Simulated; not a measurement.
# EuCl2 (Pnma): which magnetic order lies lowest, part 3 of 4

Which of a few magnetic orders of EuCl2 (Pnma) is lowest at one geometry?

DFT PBE+U (U_eff = 6 eV on Eu 4f), scalar-relativistic, plane waves, PAW. Earlier steps stand in the parts before.

## (4) Coarse mesh, to find the state of the open shells

Input file input.yaml:

```yaml
crystal:
  lattice:
    - [7.5803086194, 0.0, 0.0]
    - [0.0, 4.6048045549, 0.0]
    - [0.0, 0.0, 9.112738062]
  atoms:
    - { symbol: Eu, position: [0.2435137931, 0.25, 0.8952877954], spin: 7.0 }
    - { symbol: Eu, position: [0.7564862069, 0.75, 0.1047122046], spin: 7.0 }
    - { symbol: Eu, position: [0.7435137931, 0.25, 0.6047122046], spin: -7.0 }
    - { symbol: Eu, position: [0.2564862069, 0.75, 0.3952877954], spin: -7.0 }
    - { symbol: Cl, position: [0.0138126304, 0.25, 0.1598355479] }
    - { symbol: Cl, position: [0.9861873696, 0.75, 0.8401644521] }
    - { symbol: Cl, position: [0.5138126304, 0.25, 0.3401644521] }
    - { symbol: Cl, position: [0.4861873696, 0.75, 0.6598355479] }
    - { symbol: Cl, position: [0.3594714184, 0.75, 0.0796265347] }
    - { symbol: Cl, position: [0.6405285816, 0.25, 0.9203734653] }
    - { symbol: Cl, position: [0.8594714184, 0.75, 0.4203734653] }
    - { symbol: Cl, position: [0.1405285816, 0.25, 0.5796265347] }
basis:
  ecutwfc: 420
  ecutrho_ratio: 4
kpoints:
  mp_grid: { grid: [2, 3, 2] }
hamiltonian:
  xc: pbe
  hubbard: { sites: [{ species: Eu, l: f, u_eff: 6.0 }] }
scf:
  occupations: { method: gaussian, width: 0.05 }
output:
  forces: true
  stress: true
  eigenvalues: true
  populations: true
  hubbard: { sites: [{ species: Eu, l: f }] }
magnetization:
  spin_polarized: true
```

Launch:

```bash
> dft run input.yaml --threads 8 --pin off --max-ram 22528MiB --backend cpu --events-out ev --progress --plain --runs-dir out
```

The program printed:

```text
Warning: RAYON_NUM_THREADS=8 ignored (pool sized by the plan → 8); use --threads N
Eu: projections on atomic orbitals take those of the free atom [Kr 4d10] 4f7 5s2 5p6 5d0 6s2, of charge +0.00 (hamiltonian.pseudopotentials.projection_atoms); the dataset's partial waves leave at most 1.0e-3 of an orbital's norm unspanned inside its sphere
Cl: projections on atomic orbitals take those of the free atom [Ne] 3s2 3p5, of charge +0.00 (hamiltonian.pseudopotentials.projection_atoms); the dataset's partial waves leave at most 2.1e-7 of an orbital's norm unspanned inside its sphere
Engine: dft, x86_64-unknown-linux-gnu
Pseudopotentials: kind: paw
Pseudopotential: Eu, paw, valence charge 17, recommended cutoff 420 eV (normal), Eu.paw
Pseudopotential: Cl, paw, valence charge 7, recommended cutoff 420 eV (normal), Cl.paw
Functional definition: PBE
  parameter kappa = 0.804
  parameter beta = 0.06672455060314922
  exchange = pbe_x(kappa = kappa, mu = beta*pi^2/3)
  correlation = pbe_c(beta = beta)
Crystal: 12 atoms, lattice volume = 318.088 Å³
Basis set: ecut = 420 eV, 6217 PW (Γ), exchange–correlation on 108×64×128 points (8 copies of the dense FFT grid, shifted against one another)
Bands: 94, of which v1, the nominal top of the filled ones, is band 62 counted from 1 (61 counted from 0)
Symmetry: 4 space group operations
Space group: P21/m (ITA 11), of the structure as read, at distance tolerance 6.8e-5 Å
Magnetic group: BNS 62.448 (UNI 546), of the structure as read, at distance tolerance 6.8e-5 Å
k-points: 8 of 12
Non-local potential: Eu, projectors of the file, l = 0: 3, l = 1: 2, l = 2: 2, l = 3: 3
Non-local potential: Cl, projectors of the file, l = 0: 2, l = 1: 2, l = 2: 2
PAW form: soft (Blöchl's): semilocal exchange-correlation on the pseudo side does not see the compensation charge
PAW one-centre angular grid: Eu, 590 points (default); XC on 64 Gauss nodes
PAW one-centre angular grid: Cl, 110 points (default); XC on 64 Gauss nodes
Initial density: superposition of atomic densities (chi_scale 0.1, normalization cell)
Starting magnetic order: altermagnet, d-wave, planar spin-momentum locking; spin-degenerate planes through Γ normal to [0 0 1], [1 0 0] of the run's lattice
Initial wavefunctions: pseudopotential atomic-orbital guess
Functional: x = pbe(κ = 0.804, μ = 0.2195149727645171), c = pbe(β = 0.06672455060314922)
SCF iter   1: F=—  HF=-43720.753329 eV  |F-HF|=—  |Δ(HF+E_count)|=         —  Δρ=4.53e-2 (↑4.53e-2 ↓4.53e-2)  dr2=1.17e1  dr2_m=2.82e0  M=-0.000 μB ∫|m|=28.121 μB  β_m=0.30  ethr=3.10e-3  ⟨swp⟩=6.0  Hψ=6326  notcnv=0  defer=2
preconditioner: auto → Resta (q_TF=auto, 2.332 Å⁻¹)  ε∞=3.6  [insulator: Δε(μ)=5.269 eV  Ē_g=13.781 eV  σ=0.050 eV  W_gap=1.00  n_scr=72 (ndim 8)  ℏωp=22.4 eV  f_vac=0.000  D(μ)=0.00/eV (n_scr^D=0)  ε∞_Penn≈3.6]
spin=Collinear: Resta preconditioning applied to the charge; magnetization (m = ρ↑ − ρ↓) channel mixes plain (no charge-response kernel on spin).
SCF iter   2: F=—  HF=-43723.654372 eV  |F-HF|=—  |Δ(HF+E_count)|=    2.90e0  Δρ=2.59e-2 (↑2.59e-2 ↓2.59e-2)  dr2=3.71e0  dr2_m=1.04e0  M=-0.000 μB ∫|m|=28.182 μB  β_m=0.44  ethr=3.10e-3  ⟨swp⟩=4.4  Hψ=3402  notcnv=0
SCF iter   3: F=—  HF=-43728.680414 eV  |F-HF|=—  |Δ(HF+E_count)|=    5.03e0  Δρ=9.42e-3 (↑9.42e-3 ↓9.42e-3)  dr2=5.41e-1  dr2_m=1.34e-1  M=0.000 μB ∫|m|=28.291 μB  β_m=0.64  ethr=2.99e-3  ⟨swp⟩=5.6  Hψ=3316  notcnv=0  defer=2
SCF iter   4: F=—  HF=-43729.941423 eV  |F-HF|=—  |Δ(HF+E_count)|=    1.26e0  Δρ=1.50e-3 (↑1.50e-3 ↓1.50e-3)  dr2=2.27e-2  dr2_m=9.27e-4  M=-0.000 μB ∫|m|=28.334 μB  β_m=0.73  ethr=4.37e-4  ⟨swp⟩=6.8  Hψ=3840  notcnv=0  defer=6
SCF iter   5: F=—  HF=-43729.967009 eV  |F-HF|=—  |Δ(HF+E_count)|=   2.56e-2  Δρ=5.76e-4 (↑5.76e-4 ↓5.76e-4)  dr2=4.49e-3  dr2_m=3.94e-5  M=-0.000 μB ∫|m|=28.331 μB  β_m=0.86  ethr=1.83e-5  ⟨swp⟩=4.8  Hψ=2853  notcnv=0  defer=12
SCF iter   6: F=—  HF=-43729.974462 eV  |F-HF|=—  |Δ(HF+E_count)|=   7.45e-3  Δρ=9.92e-5 (↑9.92e-5 ↓9.92e-5)  dr2=1.87e-4  dr2_m=1.51e-6  M=-0.000 μB ∫|m|=28.331 μB  β_m=0.88  ethr=3.62e-6  ⟨swp⟩=2.4  Hψ=2969  notcnv=0
SCF iter   7: F=—  HF=-43729.974734 eV  |F-HF|=—  |Δ(HF+E_count)|=   2.72e-4  Δρ=4.29e-5 (↑4.29e-5 ↓4.24e-5)  dr2=1.63e-5  dr2_m=9.19e-7  M=-0.000 μB ∫|m|=28.332 μB  β_m=0.94  ethr=1.51e-7  ⟨swp⟩=2.0  Hψ=2234  notcnv=0
Initial density: handed on by an earlier stage of this run
iter 1 solved again at ethr=1.61e-8 eV; its pass at ethr=8.06e-7 eV (dr2=2.00e-5 eV) is discarded
SCF iter   1: F=—  HF=-43729.974734 eV  |F-HF|=—  |Δ(HF+E_count)|=         —  Δρ=4.19e-5 (↑4.19e-5 ↓4.14e-5)  dr2=1.58e-5  dr2_m=7.88e-7  M=0.000 μB ∫|m|=28.332 μB  ethr=1.61e-8  ⟨swp⟩=6.9  Hψ=12582  notcnv=0
iteration 1: the SCF starts in the orbital order of the open f shells that the search before it chose, by its bands or by converging an SCF in each of two, with that order's moments; no other order was found more than 0.2 meV higher (one found slightly lower counts as degenerate)
preconditioner: auto → Resta (q_TF=auto, 2.332 Å⁻¹)  ε∞=3.8  [insulator: Δε(μ)=4.115 eV  Ē_g=13.371 eV  σ=0.050 eV  W_gap=1.00  n_scr=72 (ndim 8)  ℏωp=22.4 eV  f_vac=0.013  D(μ)=0.00/eV (n_scr^D=0)  ε∞_Penn≈3.8]
spin=Collinear: Resta preconditioning applied to the charge; magnetization (m = ρ↑ − ρ↓) channel mixes plain (no charge-response kernel on spin).
SCF iter   2: F=—  HF=-43729.974767 eV  |F-HF|=—  |Δ(HF+E_count)|=         —  Δρ=2.56e-5 (↑2.56e-5 ↓2.45e-5)  dr2=6.53e-6  dr2_m=5.13e-7  M=0.000 μB ∫|m|=28.331 μB  β_m=0.30  ethr=1.27e-8  ⟨swp⟩=2.0  Hψ=2578  notcnv=0
Mixer restart at iter 2: flushing history
SCF iter   3: F=—  HF=-43729.974765 eV  |F-HF|=—  |Δ(HF+E_count)|=   2.53e-6  Δρ=8.86e-6 (↑8.86e-6 ↓8.63e-6)  dr2=1.34e-6  dr2_m=2.67e-8  M=0.000 μB ∫|m|=28.331 μB  β_m=0.36  ethr=5.27e-9  ⟨swp⟩=2.0  Hψ=1728  notcnv=0
SCF iter   4: F=—  HF=-43729.974765 eV  |F-HF|=—  |Δ(HF+E_count)|=   2.15e-7  Δρ=2.85e-6 (↑2.84e-6 ↓2.85e-6)  dr2=1.56e-7  dr2_m=3.55e-9  M=0.000 μB ∫|m|=28.331 μB  β_m=0.55  ethr=1.08e-9  ⟨swp⟩=2.9  Hψ=2475  notcnv=0
SCF iter   5: F=-43729.974765 eV  HF=-43729.974765 eV  |F-HF|=3.39e-8  |Δ(HF+E_count)|=   1.18e-7  Δρ=1.17e-6 (↑1.17e-6 ↓1.17e-6)  dr2=1.46e-8  dr2_m=7.82e-10  M=0.000 μB ∫|m|=28.331 μB  ethr=8.06e-11  ⟨swp⟩=9.8  Hψ=7771  notcnv=0
SCF 1 converged in 5 iterations: F = -43729.974765 eV  dr2 = 1.46e-8
SCF converged after 12 iterations (7 of them in the search for the orbital order of the open f shells)
Magnetization: 0.0000 μB (62.0000 up, 62.0000 down)
Absolute magnetization: 28.3314 μB (∫|ρ↑−ρ↓|, with the PAW one-centre terms)
Spin contamination: 14.0260 ħ² per cell (⟨S²⟩ above its minimum at these occupations)
Per-site moments (μB) at R_I (Å): [(6.889657049306478, 1.226695795146504), (6.889657049306474, 1.2266957951465038), (-6.889657130208961, 1.226695795146504), (-6.889657130208961, 1.226695795146504), (-0.013549805635356437, 1.226695795146504), (-0.013549805635357133, 1.2266957951465038), (0.013549803504771073, 1.226695795146504), (0.013549803504771531, 1.226695795146504), (-0.009386014446055321, 1.2294923978389802), (-0.009386014446051737, 1.2294923978389798), (0.009386008782969612, 1.2294923978389802), (0.009386008782967798, 1.2294923978389805)]
Free energy (F): -43729.974765 eV
Harris-Foulkes:  -43729.974765 eV  (|F-HF|=3.39e-8)
Internal energy: -43729.974765 eV  (E = F + TS)
E sigma→0 (E₀):  -43729.974765 eV
Fermi energy:    7.942254 eV
--- Per-component energies (eV) ---
  E_band       = -302.302271
  E_kinetic    = 2682.710262
  E_local      = -10443.946729  (includes V_loc(G=0)·N_el)
  E_nonlocal   = 2165.441097
  E_hartree    = 4028.503905
  E_xc         = -1562.997144
  E_vxc        = -1783.942027  (∫ρ·V_xc dr)
  E_hubbard    = 0.250608  (on-site DFT+U / exact-exchange correction)
  E_vhub       = -83.565610  (the Hubbard potential's part of the band-sum identity)
  E_paw        = -30849.877981  (= ΣΔE_a)
  E_vpaw       = -896.006288  (= ΣTr[D̂ρ^β])
  E_aug_tail   = 0.000722  (compensation charges beyond the density's cutoff)
  E_ewald      = -9750.059504
  E_smearing   = -0.000000  (= −TS)
  E_closure    = -0.000000  (closes the sum)
  Σ components = -43729.974765   (vs F -43729.974765, Δ=0.00e0)
--- Forces (eV/Å), atoms counted from 1 ---
  atom   1  Eu     0.00276140     0.00000000     0.00143272
  atom   2  Eu    -0.00276140    -0.00000000    -0.00143272
  atom   3  Eu     0.00276227    -0.00000000    -0.00143172
  atom   4  Eu    -0.00276227     0.00000000     0.00143172
  atom   5  Cl    -0.00540039    -0.00000000     0.00524319
  atom   6  Cl     0.00540039     0.00000000    -0.00524319
  atom   7  Cl    -0.00540057     0.00000000    -0.00524274
  atom   8  Cl     0.00540057    -0.00000000     0.00524274
  atom   9  Cl     0.00332666    -0.00000000     0.00199039
  atom  10  Cl    -0.00332666     0.00000000    -0.00199039
  atom  11  Cl     0.00332674    -0.00000000    -0.00198987
  atom  12  Cl    -0.00332674     0.00000000     0.00198987
  max |Σ_I F_I| component: 1.30e-18 eV/Å
--- Stress (GPa, compression-positive) ---
       -0.023385      -0.000000      -0.000000
       -0.000000       0.019397       0.000000
       -0.000000       0.000000       0.002917
  P = ⅓ Tr σ = -0.0004 GPa (-0.004 kbar)
--- Band table (eV; the first three rows and the last of 16) ---
  k-point 0 ↑: bands = ["-32.9442", "-32.9427", "-29.7918", "-29.7894", "-11.9359", "-11.8806", "-11.8784", "-11.8176", "-11.8112", "-11.7969", "-9.8196", "-9.6839", "-9.6571", "-9.4945", "-9.4704", "-9.4478", "-8.4727", "-7.9741", "-7.8705", "-7.7598", "-7.7146", "-7.6891", "-7.6516", "-7.4914", "2.5315", "2.5380", "2.6226", "2.7527", "3.0311", "3.0446", "3.0923", "3.1234", "3.2278", "3.2427", "3.3698", "3.5390", "3.5734", "3.8428", "3.8988", "3.9038", "3.9314", "3.9989", "4.1161", "4.3422", "4.4572", "4.6178", "4.6795", "4.7251", "5.6281", "5.6531", "5.6579", "5.6630", "5.6665", "5.6707", "5.7059", "5.7112", "5.7283", "5.7494", "5.7600", "5.7692", "5.7942", "5.8371", "9.9962", "10.0490", "10.3678", "10.5052", "10.9130", "11.1001", "11.1840", "11.5453", "11.6742", "11.8044", "11.9223", "11.9617", "12.2101", "12.2436", "12.2706", "12.3367", "12.3559", "12.7446", "12.8487", "13.1840", "13.4055", "13.4366", "13.5908", "13.6000", "14.6277", "14.7045", "15.3278", "15.4963", "15.5177", "15.5643", "15.6233", "15.7071"]
[... 3 lines left out ...]
Occupation matrices written to <dir>
--- Löwdin populations: 12 sites ---
  site symbol       q [e]    m [muB]
     0     Eu     16.4288     7.0393
     1     Eu     16.4288     7.0393
     2     Eu     16.4288    -7.0393
     3     Eu     16.4288    -7.0393
     4     Cl      7.2913    -0.0163
     5     Cl      7.2913    -0.0163
     6     Cl      7.2913     0.0163
     7     Cl      7.2913     0.0163
     8     Cl      7.2336    -0.0116
     9     Cl      7.2336    -0.0116
    10     Cl      7.2336     0.0116
    11     Cl      7.2336     0.0116
  spilling = 0.001491 (of n_electrons = 124.000000)
--- Occupation matrices: 4 shells (run DFT+U table (all-electron-ortho-atomic); ε = 2.83e-4) ---
  Eu0 f_4F: site group Cs (m)
  Eu0 f_4F up     Tr n = 6.9923  λ = 0.998 0.999 0.999 0.999 0.999 0.999 0.999  [2× xz2 0.38 A'(1.00) | 5× yz2 0.20 A''(0.60)]
  Eu0 f_4F dn     Tr n = 0.0132  λ = 0.001 0.001 0.002 0.002 0.002 0.003 0.003  [2× y(3x2-y2) 0.29 A'(0.50) | 3× xyz 0.33 A''(0.67) | xz2 0.78 A'(1.00) | x(x2-3y2) 0.50 A'(1.00)]
  Eu1 f_4F: site group Cs (m)
  Eu1 f_4F up     Tr n = 6.9923  λ = 0.998 0.999 0.999 0.999 0.999 0.999 0.999  [2× xz2 0.38 A'(1.00) | 5× yz2 0.20 A''(0.60)]
  Eu1 f_4F dn     Tr n = 0.0132  λ = 0.001 0.001 0.002 0.002 0.002 0.003 0.003  [2× y(3x2-y2) 0.29 A'(0.50) | 3× xyz 0.33 A''(0.67) | xz2 0.78 A'(1.00) | x(x2-3y2) 0.50 A'(1.00)]
  Eu2 f_4F: site group Cs (m)
  Eu2 f_4F up     Tr n = 0.0132  λ = 0.001 0.001 0.002 0.002 0.002 0.003 0.003  [2× y(3x2-y2) 0.29 A'(0.50) | 3× xyz 0.33 A''(0.67) | xz2 0.78 A'(1.00) | x(x2-3y2) 0.50 A'(1.00)]
  Eu2 f_4F dn     Tr n = 6.9923  λ = 0.998 0.999 0.999 0.999 0.999 0.999 0.999  [2× xz2 0.38 A'(1.00) | 5× yz2 0.20 A''(0.60)]
  Eu3 f_4F: site group Cs (m)
  Eu3 f_4F up     Tr n = 0.0132  λ = 0.001 0.001 0.002 0.002 0.002 0.003 0.003  [2× y(3x2-y2) 0.29 A'(0.50) | 3× xyz 0.33 A''(0.67) | xz2 0.78 A'(1.00) | x(x2-3y2) 0.50 A'(1.00)]
  Eu3 f_4F dn     Tr n = 6.9923  λ = 0.998 0.999 0.999 0.999 0.999 0.999 0.999  [2× xz2 0.38 A'(1.00) | 5× yz2 0.20 A''(0.60)]
  Tr n, λ and their labels are of the run-group-symmetrised matrices; stabiliser: 8 of 16 elements of G0×{1,Θ} (closed), max defect 3.8e-9 at τ = 6.0e-5
```

Run time: 21 s. Hardware: 8 threads of Intel Xeon at 2.70GHz, shared host; peak memory 1.6 GiB.

Result: volume 26.507 Å³/atom, pressure 0.00 GPa, gap on the mesh 4.11 eV, moments in the atoms' spheres Eu 6.89, -6.89 μB.

(Part 3 of 4 ends here.)
